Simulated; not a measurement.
# Y2SiSe: from a guess to a relaxed structure, part 3 of 3

Where does this trial cell of Y2SiSe go when cell and atoms are let free?

DFT PBE, scalar-relativistic, plane waves, PAW. Earlier steps stand in the parts before.

### Step 4. Another rough relaxation

The end of the coarse run is made exact in the group found at a tolerance of 0.06 Å and reduced to its primitive cell.

input.yaml

```yaml
crystal:
  lattice:
    - [5.3074325716, 0.0, 0.0]
    - [0.0, 5.3074325716, 0.0]
    - [0.0, 0.0, 3.7081225628]
  atoms:
    - { symbol: "Y", position: [0.0, 0.5, 0.1992414701] }
    - { symbol: "Y", position: [0.5, 0.0, 0.8007585299] }
    - { symbol: Si, position: [0.5, 0.5, 0.5] }
    - { symbol: Se, position: [0.0, 0.0, 0.0] }
basis:
  ecutwfc: 420
kpoints:
  mp_grid: { grid: [4, 4, 6] }
hamiltonian:
  xc: pbe
scf:
  occupations: { method: gaussian, width: 0.1 }
  lower_state_search: "off"
output:
  forces: true
  stress: true
  eigenvalues: true
relax:
  adjacent_minimum: "off"
  f_tol: 0.04
  max_steps: 70
  cell: { stress_tol: 0.4 }
```

The run is started by

```console
$ dft run input.yaml --threads 1 --pin off --max-ram 2560MiB --backend cpu --events-out ev --progress --plain --runs-dir out
```

The program printed:

```text
Warning: RAYON_NUM_THREADS=1 ignored (pool sized by the plan → 1); use --threads N
Engine: dft, x86_64-unknown-linux-gnu
Pseudopotentials: kind: paw
Pseudopotential: Y, paw, valence charge 11, recommended cutoff 420 eV (normal), Y.paw
Pseudopotential: Si, paw, valence charge 4, recommended cutoff 420 eV (normal), Si.paw
Pseudopotential: Se, paw, valence charge 16, recommended cutoff 420 eV (normal), Se.paw
Functional definition: PBE
  parameter kappa = 0.804
  parameter beta = 0.06672455060314922
  exchange = pbe_x(kappa = kappa, mu = beta*pi^2/3)
  correlation = pbe_c(beta = beta)
Crystal: 4 atoms, lattice volume = 104.454 Å³
Basis set: ecut = 420 eV, 2029 PW (Γ), exchange–correlation on 72×72×50 points (8 copies of the dense FFT grid, shifted against one another)
Bands: 26, of which v1, the nominal top of the filled ones, is band 21 counted from 1 (20 counted from 0)
Symmetry: 8 space group operations
Space group: P-4m2 (ITA 115), of the structure as read, at distance tolerance 4.7e-5 Å
k-points: 24 of 96 (time reversal used)
Non-local potential: Y, projectors of the file, l = 0: 3, l = 1: 2, l = 2: 2, l = 3: 1
Non-local potential: Si, projectors of the file, l = 0: 2, l = 1: 2, l = 2: 2
Non-local potential: Se, projectors of the file, l = 0: 2, l = 1: 2, l = 2: 3, l = 3: 1
PAW form: soft (Blöchl's): semilocal exchange-correlation on the pseudo side does not see the compensation charge
PAW one-centre angular grid: Y, 590 points (default); XC on 64 Gauss nodes
PAW one-centre angular grid: Si, 110 points (default); XC on 64 Gauss nodes
PAW one-centre angular grid: Se, 590 points (default); XC on 64 Gauss nodes
Initial density: superposition of atomic densities (neutral atoms: chi_scale 0, normalization atom), corrected by the library's trained network
Initial wavefunctions: pseudopotential atomic-orbital guess
Functional: x = pbe(κ = 0.804, μ = 0.2195149727645171), c = pbe(β = 0.06672455060314922)
SCF iter   1: F=—  HF=-13806.112186 eV  |F-HF|=—  |Δ(HF+E_count)|=         —  Δρ=2.48e-3  dr2=9.92e-3  ethr=1.77e-3  ⟨swp⟩=5.9  Hψ=2693  notcnv=0
preconditioner: auto → Resta (q_TF=auto, 2.344 Å⁻¹)  ε∞=6.4  [insulator: Δε(μ)=0.155 eV  Ē_g=6.227 eV  σ=0.100 eV  W_gap=0.68  n_scr=18 (ndim 8)  ℏωp=14.5 eV  f_vac=0.000  D(μ)=0.50/eV (n_scr^D=0)  ε∞_Penn≈6.4]
SCF iter   2: F=—  HF=-13806.109439 eV  |F-HF|=—  |Δ(HF+E_count)|=   2.75e-3  Δρ=1.42e-3  dr2=2.94e-3  ethr=2.36e-5  ⟨swp⟩=1.6  Hψ=949  notcnv=0
SCF iter   3: F=—  HF=-13806.109080 eV  |F-HF|=—  |Δ(HF+E_count)|=   3.58e-4  Δρ=3.22e-4  dr2=1.61e-4  ethr=7.00e-6  ⟨swp⟩=2.4  Hψ=976  notcnv=0
SCF iter   4: F=—  HF=-13806.109012 eV  |F-HF|=—  |Δ(HF+E_count)|=   6.81e-5  Δρ=1.17e-4  dr2=2.35e-5  ethr=3.84e-7  ⟨swp⟩=2.0  Hψ=1106  notcnv=0
SCF iter   5: F=—  HF=-13806.108984 eV  |F-HF|=—  |Δ(HF+E_count)|=   2.81e-5  Δρ=5.48e-5  dr2=2.57e-6  ethr=5.58e-8  ⟨swp⟩=2.0  Hψ=1103  notcnv=0
SCF iter   6: F=-13806.108985 eV  HF=-13806.108985 eV  |F-HF|=1.44e-8  |Δ(HF+E_count)|=   9.80e-7  Δρ=8.03e-6  dr2=6.79e-8  ethr=2.38e-10  ⟨swp⟩=5.9  Hψ=2850  notcnv=0
SCF 1 converged in 6 iterations: F = -13806.108985 eV  dr2 = 6.79e-8
relax step   1: F+E_penalty+E_count = -13806.10898512 eV  Δ(F+E_penalty+E_count) = +0.000e0 eV  max|allowed force component| = 2.617e-2 eV/Å  Δτ_max = 0.0000 Å  P = -0.001 GPa  Ω = 104.454 Å³  (6 SCF iters, dr2 threshold 1.00e-7 eV, accepted)
Crystal: 4 atoms, lattice volume = 105.165 Å³
Basis set: ecut = 420 eV, 2045 PW (Γ), exchange–correlation on 72×72×50 points (8 copies of the dense FFT grid, shifted against one another)
Initial density: handed on by an earlier stage of this run
Initial wavefunctions: those handed on with the density
iter 1 solved again at ethr=8.89e-6 eV; its pass at ethr=3.10e-3 eV (dr2=3.74e-3 eV) is discarded
SCF iter   1: F=—  HF=-13806.112608 eV  |F-HF|=—  |Δ(HF+E_count)|=         —  Δρ=1.45e-3  dr2=3.63e-3  ethr=8.89e-6  ⟨swp⟩=1.9  Hψ=3444  notcnv=0
preconditioner: auto → Kerker (q_TF=auto, 2.341 Å⁻¹)  [metal: Δε(μ)=0.050 eV  Ē_g=6.231 eV  σ=0.100 eV  W_gap=0.27  n_scr=18 (ndim 8)  ℏωp=14.5 eV  f_vac=0.000  D(μ)=0.63/eV (n_scr^D=0)]
SCF iter   2: F=—  HF=-13806.111947 eV  |F-HF|=—  |Δ(HF+E_count)|=   6.61e-4  Δρ=7.85e-4  dr2=1.04e-3  ethr=8.64e-6  ⟨swp⟩=1.7  Hψ=645  notcnv=0
SCF iter   3: F=—  HF=-13806.111683 eV  |F-HF|=—  |Δ(HF+E_count)|=   2.65e-4  Δρ=1.43e-4  dr2=4.44e-5  ethr=2.49e-6  ⟨swp⟩=2.3  Hψ=900  notcnv=0
SCF iter   4: F=—  HF=-13806.111647 eV  |F-HF|=—  |Δ(HF+E_count)|=   3.59e-5  Δρ=7.13e-5  dr2=9.45e-6  ethr=1.06e-7  ⟨swp⟩=2.0  Hψ=1106  notcnv=0
SCF iter   5: F=—  HF=-13806.111644 eV  |F-HF|=—  |Δ(HF+E_count)|=   2.67e-6  Δρ=2.83e-5  dr2=1.44e-6  ethr=2.25e-8  ⟨swp⟩=2.0  Hψ=1089  notcnv=0
SCF iter   6: F=-13806.111644 eV  HF=-13806.111644 eV  |F-HF|=4.80e-8  |Δ(HF+E_count)|=   4.90e-8  Δρ=7.15e-6  dr2=1.02e-7  ethr=9.52e-10  ⟨swp⟩=5.5  Hψ=2608  notcnv=0
SCF 2 converged in 6 iterations: F = -13806.111644 eV  dr2 = 1.02e-7
relax step   2: F+E_penalty+E_count = -13806.11164431 eV  Δ(F+E_penalty+E_count) = -2.659e-3 eV  max|allowed force component| = 1.504e-2 eV/Å  Δτ_max = 0.0171 Å  P = +0.002 GPa  Ω = 105.165 Å³  energy of the carried Pulay correction = -3.298e-5 eV  (6 SCF iters, dr2 threshold 4.00e-7 eV, accepted)
Basis set: ecut = 420 eV, 2045 PW (Γ), exchange–correlation on 72×72×54 points (8 copies of the dense FFT grid, shifted against one another)
Initial wavefunctions: pseudopotential atomic-orbital guess (no wavefunctions were taken with the density)
iter 1 solved again at ethr=4.86e-8 eV; its pass at ethr=3.10e-3 eV (dr2=2.04e-5 eV) is discarded
SCF iter   1: F=—  HF=-13806.111325 eV  |F-HF|=—  |Δ(HF+E_count)|=         —  Δρ=1.90e-4  dr2=8.85e-7  ethr=4.86e-8  ⟨swp⟩=3.5  Hψ=4410  notcnv=0
preconditioner: auto → Kerker (q_TF=auto, 2.341 Å⁻¹)  [metal: Δε(μ)=0.063 eV  Ē_g=6.216 eV  σ=0.100 eV  W_gap=0.34  n_scr=18 (ndim 8)  ℏωp=14.5 eV  f_vac=0.000  D(μ)=0.61/eV (n_scr^D=0)]
SCF iter   2: F=—  HF=-13806.111581 eV  |F-HF|=—  |Δ(HF+E_count)|=   2.56e-4  Δρ=9.61e-5  dr2=2.51e-7  ethr=2.11e-9  ⟨swp⟩=2.0  Hψ=802  notcnv=0
SCF iter   3: F=—  HF=-13806.111679 eV  |F-HF|=—  |Δ(HF+E_count)|=   9.80e-5  Δρ=3.37e-6  dr2=2.01e-8  ethr=5.98e-10  ⟨swp⟩=2.2  Hψ=963  notcnv=0
SCF iter   4: F=—  HF=-13806.111679 eV  |F-HF|=—  |Δ(HF+E_count)|=   4.16e-8  Δρ=2.05e-6  dr2=9.63e-9  ethr=4.77e-11  ⟨swp⟩=2.0  Hψ=1064  notcnv=0
SCF iter   5: F=-13806.111679 eV  HF=-13806.111679 eV  |F-HF|=3.46e-11  |Δ(HF+E_count)|=   1.38e-8  Δρ=6.53e-7  dr2=7.69e-10  ethr=6.10e-12  ⟨swp⟩=2.8  Hψ=2078  notcnv=0
SCF 3 converged in 5 iterations: F = -13806.111679 eV  dr2 = 7.69e-10
relax step   3: F+E_penalty+E_count = -13806.11167942 eV  Δ(F+E_penalty+E_count) = -3.512e-5 eV  max|allowed force component| = 1.503e-2 eV/Å  Δτ_max = 0.0000 Å  P = +0.002 GPa  Ω = 105.165 Å³  stress off target by 3.88e-2 GPa  SCF on the basis re-selected at this cell (its energy is not comparable with the rows above)  (5 SCF iters)
basis re-selected at this cell: Δ(F+E_penalty+E_count) = -3.512e-5 eV, ΔP = +0.000 GPa vs the last step (what re-selecting the basis moved, of the pressure what is left beyond the Pulay correction that the steps carried, after the strain that the cell walked since its last selection, with what the two solves' SCF thresholds leave and, on support functions, any second-order correction that the steps lacked; it is no measure of the basis error at this ecutwfc). The dense FFT grid was sized anew with the basis: this SCF ran on 36×36×27 points, the steps before it on 36×36×25, so part of this shift can come from that change (see relax.cell in the input reference). This SCF's stress stands 3.88e-2 GPa from its target on what of the cell is left free (relax.cell.stress_tol is 4.00e-1 GPa) and its largest allowed force component is 1.50e-2 eV/Å (relax.f_tol is 4.00e-2 eV/Å): within both
SCF converged after 5 iterations
Free energy (F): -13806.111679 eV
Harris-Foulkes:  -13806.111679 eV  (|F-HF|=3.46e-11)
Internal energy: -13806.108625 eV  (E = F + TS)
E sigma→0 (E₀):  -13806.110152 eV
Entropy (-TS):   -0.003055 eV (-0.764 meV/atom)
Fermi energy:    9.390147 eV
--- Per-component energies (eV) ---
  E_band       = -608.595096
  E_kinetic    = 768.775089
  E_local      = -4162.089640  (includes V_loc(G=0)·N_el)
  E_nonlocal   = -471.389924
  E_hartree    = 1844.330664
  E_xc         = -507.220394
  E_vxc        = -544.588902  (∫ρ·V_xc dr)
  E_paw        = -8073.600124  (= ΣΔE_a)
  E_vpaw       = 112.037257  (= ΣTr[D̂ρ^β])
  E_aug_tail   = -0.000600  (compensation charges beyond the density's cutoff)
  E_ewald      = -3204.913696
  E_smearing   = -0.003055  (= −TS)
  E_closure    = 0.000000  (closes the sum)
  Σ components = -13806.111679   (vs F -13806.111679, Δ=0.00e0)
--- Forces (eV/Å), atoms counted from 1 ---
  atom   1  Y     -0.00000000    -0.00000000     0.01503179
  atom   2  Y     -0.00000000    -0.00000000    -0.01503179
  atom   3  Si    -0.00000000     0.00000000     0.00000000
  atom   4  Se     0.00000000     0.00000000     0.00000000
  max |Σ_I F_I| component: 1.86e-16 eV/Å
--- Stress (GPa, compression-positive) ---
        0.022776      -0.000000      -0.000000
       -0.000000       0.022776      -0.000000
       -0.000000      -0.000000      -0.038758
  P = ⅓ Tr σ = 0.0023 GPa (0.023 kbar)
--- Band table (eV; the first three rows and the last of 24) ---
  k-point 0: bands = ["-38.5751", "-38.5623", "-38.5467", "-38.5467", "-38.5425", "-33.7494", "-33.7349", "-13.8582", "-13.8582", "-13.7151", "-13.6781", "-13.6594", "-13.6594", "-4.4297", "1.7005", "5.7229", "5.7229", "6.7254", "8.7716", "8.7716", "8.9684", "9.0016", "9.3546", "11.0380", "12.4666", "12.4666"]
  k-point 1: bands = ["-38.5751", "-38.5623", "-38.5468", "-38.5468", "-38.5423", "-33.7458", "-33.7326", "-13.8499", "-13.8499", "-13.7603", "-13.7290", "-13.6570", "-13.6570", "-4.3363", "1.9184", "5.7394", "5.7394", "6.1896", "8.4712", "8.4712", "8.5563", "9.1779", "9.9387", "10.6432", "12.3773", "12.3773"]
  k-point 2: bands = ["-38.5751", "-38.5623", "-38.5469", "-38.5469", "-38.5420", "-33.7383", "-33.7283", "-13.8478", "-13.8329", "-13.8329", "-13.8305", "-13.6526", "-13.6526", "-4.1377", "2.4444", "5.2649", "5.7821", "5.7821", "7.1564", "7.9276", "7.9276", "9.7581", "11.3759", "11.8702", "11.9791", "11.9791"]
  k-point 23: bands = ["-38.5746", "-38.5623", "-38.5470", "-38.5470", "-38.5417", "-33.7305", "-33.7305", "-13.9240", "-13.8818", "-13.8818", "-13.7744", "-13.6819", "-13.6411", "-3.5928", "3.0792", "4.9572", "5.0428", "5.0428", "7.0999", "7.8973", "7.8973", "10.1279", "10.1279", "11.1874", "11.3739", "11.5078"]
--- Relaxed structure (2 steps of the walk, 2 accepted, 1 SCFs on fresh bases) ---
  F+E_penalty+E_count = -13806.11167942 eV   max|allowed force component| = 1.503e-2 eV/Å   (the final SCF, on the basis selected at the relaxed cell)
  cell:  # Å, volume = 105.1649 Å³
    - [5.291952476617176, 1.0852270867654303e-34, 1.7363633388246884e-33]
    - [1.0852270867654303e-34, 5.291952476617176, 0.0]
    - [1.2131379884819805e-33, 0.0, 3.755249586088671]
  atoms:
    - { symbol: Y, position: [-3.628741238641185e-34, 0.49999999999999994, 0.2038447694999884] }
    - { symbol: Y, position: [0.49999999999999994, 3.7428007628292527e-69, 0.7961552305000114] }
    - { symbol: Si, position: [0.49999999999999994, 0.49999999999999994, 0.49999999999999994] }
    - { symbol: Se, position: [-6.5317342295541345e-34, -1.4198068358195835e-135, 0.0] }
```

Wall time 20 s (1 thread of Intel Xeon Platinum 8375C at 2.90GHz (Ice Lake), shared host); peak memory 0.4 GiB.

The steps of the relaxation:

| step | energy from step 1 (eV/cell) | largest force component (eV/Å) | pressure (GPa) | volume (Å³) |
| --- | --- | --- | --- | --- |
| 1 | 0.0000 | 0.0262 | 0.00 | 104.45 |
| 2 | -0.0027 | 0.0150 | 0.00 | 105.16 |
| 3 | -0.0027 | 0.0150 | 0.00 | 105.16 |

Step 1 is the start. Step 3 repeats the geometry before it on a plane-wave basis chosen anew for that cell, so its energy need not be comparable with the rows above.

|  | before | after | change |
| --- | --- | --- | --- |
| a (Å) | 5.307 | 5.292 | -0.3 % |
| b (Å) | 5.307 | 5.292 | -0.3 % |
| c (Å) | 3.708 | 3.755 | +1.3 % |
| volume (Å³/atom) | 26.11 | 26.29 | +0.7 % |
| shortest distance (Å) | 2.755 | 2.754 | 0.0 % |
| space group (0.01 Å) | P-4m2 | P-4m2 | same |

The run keeps the 8 symmetry operations of the start, so it could not have lowered the symmetry.

### Step 5. Final relaxation

The end of the coarse run is made exact in the group found at a tolerance of 0.06 Å and reduced to its primitive cell.

input.yaml

```yaml
crystal:
  lattice:
    - [5.2919524766, 0.0, 0.0]
    - [0.0, 5.2919524766, 0.0]
    - [0.0, 0.0, 3.7552495861]
  atoms:
    - { symbol: "Y", position: [0.0, 0.5, 0.2038447695] }
    - { symbol: "Y", position: [0.5, 0.0, 0.7961552305] }
    - { symbol: Si, position: [0.5, 0.5, 0.5] }
    - { symbol: Se, position: [0.0, 0.0, 0.0] }
basis:
  ecutwfc: 420
kpoints:
  mp_grid: { grid: [10, 10, 12] }
hamiltonian:
  xc: pbe
scf:
  occupations: { method: gaussian, width: 0.1 }
output:
  forces: true
  stress: true
  eigenvalues: true
relax:
  adjacent_minimum: "off"
  f_tol: 0.01
  max_steps: 80
  cell: { stress_tol: 0.05 }
```

The run is started by

```console
$ dft run input.yaml --threads 1 --pin off --max-ram 2560MiB --backend cpu --events-out ev --progress --plain --runs-dir out
```

The program printed (excerpt; [...] marks lines left out):

```text
Warning: RAYON_NUM_THREADS=1 ignored (pool sized by the plan → 1); use --threads N
[...]
[... 5 set-up lines as earlier in the session ...]
[...]
Crystal: 4 atoms, lattice volume = 105.165 Å³
[...]
  cell:  # Å, volume = 105.1619 Å³
    - [5.292042591172807, 4.8582744676872565e-34, 1.6636993418643392e-20]
    - [5.937891016062202e-34, 5.292042591172807, -2.1592330967498916e-34]
    - [1.1805862377934613e-20, -1.5322244915685668e-34, 3.755016075075763]
  atoms:
    - { symbol: Y, position: [-8.236868731545855e-20, 0.5, 0.20802681770863934] }
    - { symbol: Y, position: [0.5, 3.366404378035479e-34, 0.7919731822913607] }
    - { symbol: Si, position: [0.5, 0.5, 0.5] }
    - { symbol: Se, position: [3.093452671708277e-34, 4.4582112033442824e-34, 2.1653730616840898e-19] }
```

Run time: 2.8 min. Hardware: 1 thread of Intel Xeon Platinum 8375C at 2.90GHz (Ice Lake), shared host; peak memory 0.64 GiB.

Relaxation path:

```
step  energy from step 1 (eV/cell)  largest force component (eV/Å)  pressure (GPa)  volume (Å³)
   1                        0.0000                          0.0297            0.05       105.16
   2                       -0.0004                          0.0063           -0.09       105.30
   3                       -0.0005                          0.0011            0.03       105.16
   4                       -0.0005                          0.0011            0.03       105.16
```

Step 1 is the start. Step 4 repeats the geometry before it on a plane-wave basis chosen anew for that cell, so its energy need not be comparable with the rows above.

|  | before | after | change |
| --- | --- | --- | --- |
| a (Å) | 5.292 | 5.292 | 0.0 % |
| b (Å) | 5.292 | 5.292 | 0.0 % |
| c (Å) | 3.755 | 3.755 | 0.0 % |
| volume (Å³/atom) | 26.29 | 26.29 | 0.0 % |
| shortest distance (Å) | 2.754 | 2.759 | +0.2 % |
| space group (0.01 Å) | P-4m2 | P-4m2 | same |

Forces and stress were held to the start's 8 operations: a distortion of lower symmetry was not tested.

### Step 6. What came out

This closing draws on all 3 parts. Changes of volume or cell count from the first structure of part 1.

```
                              quantity                                                                      value
symmetry at the end (tolerance 0.05 Å)                                                space group P-4m2 (No. 115)
                     conventional cell  a = 5.292 Å, b = 5.292 Å, c = 3.755 Å, α = 90.00°, β = 90.00°, γ = 90.00°
                                volume                                                              26.29 Å³/atom
              energy over the elements                                                              -0.97 eV/atom
                       gap on the mesh                                                               none (metal)
```

The space group P-4m2 (No. 115) is kept, and the volume per atom grows by 6.8 % from the first guess. A negative formation energy is needed for stability but isn't enough; other structures and compounds were not set against it here. No finished test with a distortion of lower symmetry is shown, so the end may be a saddle point.
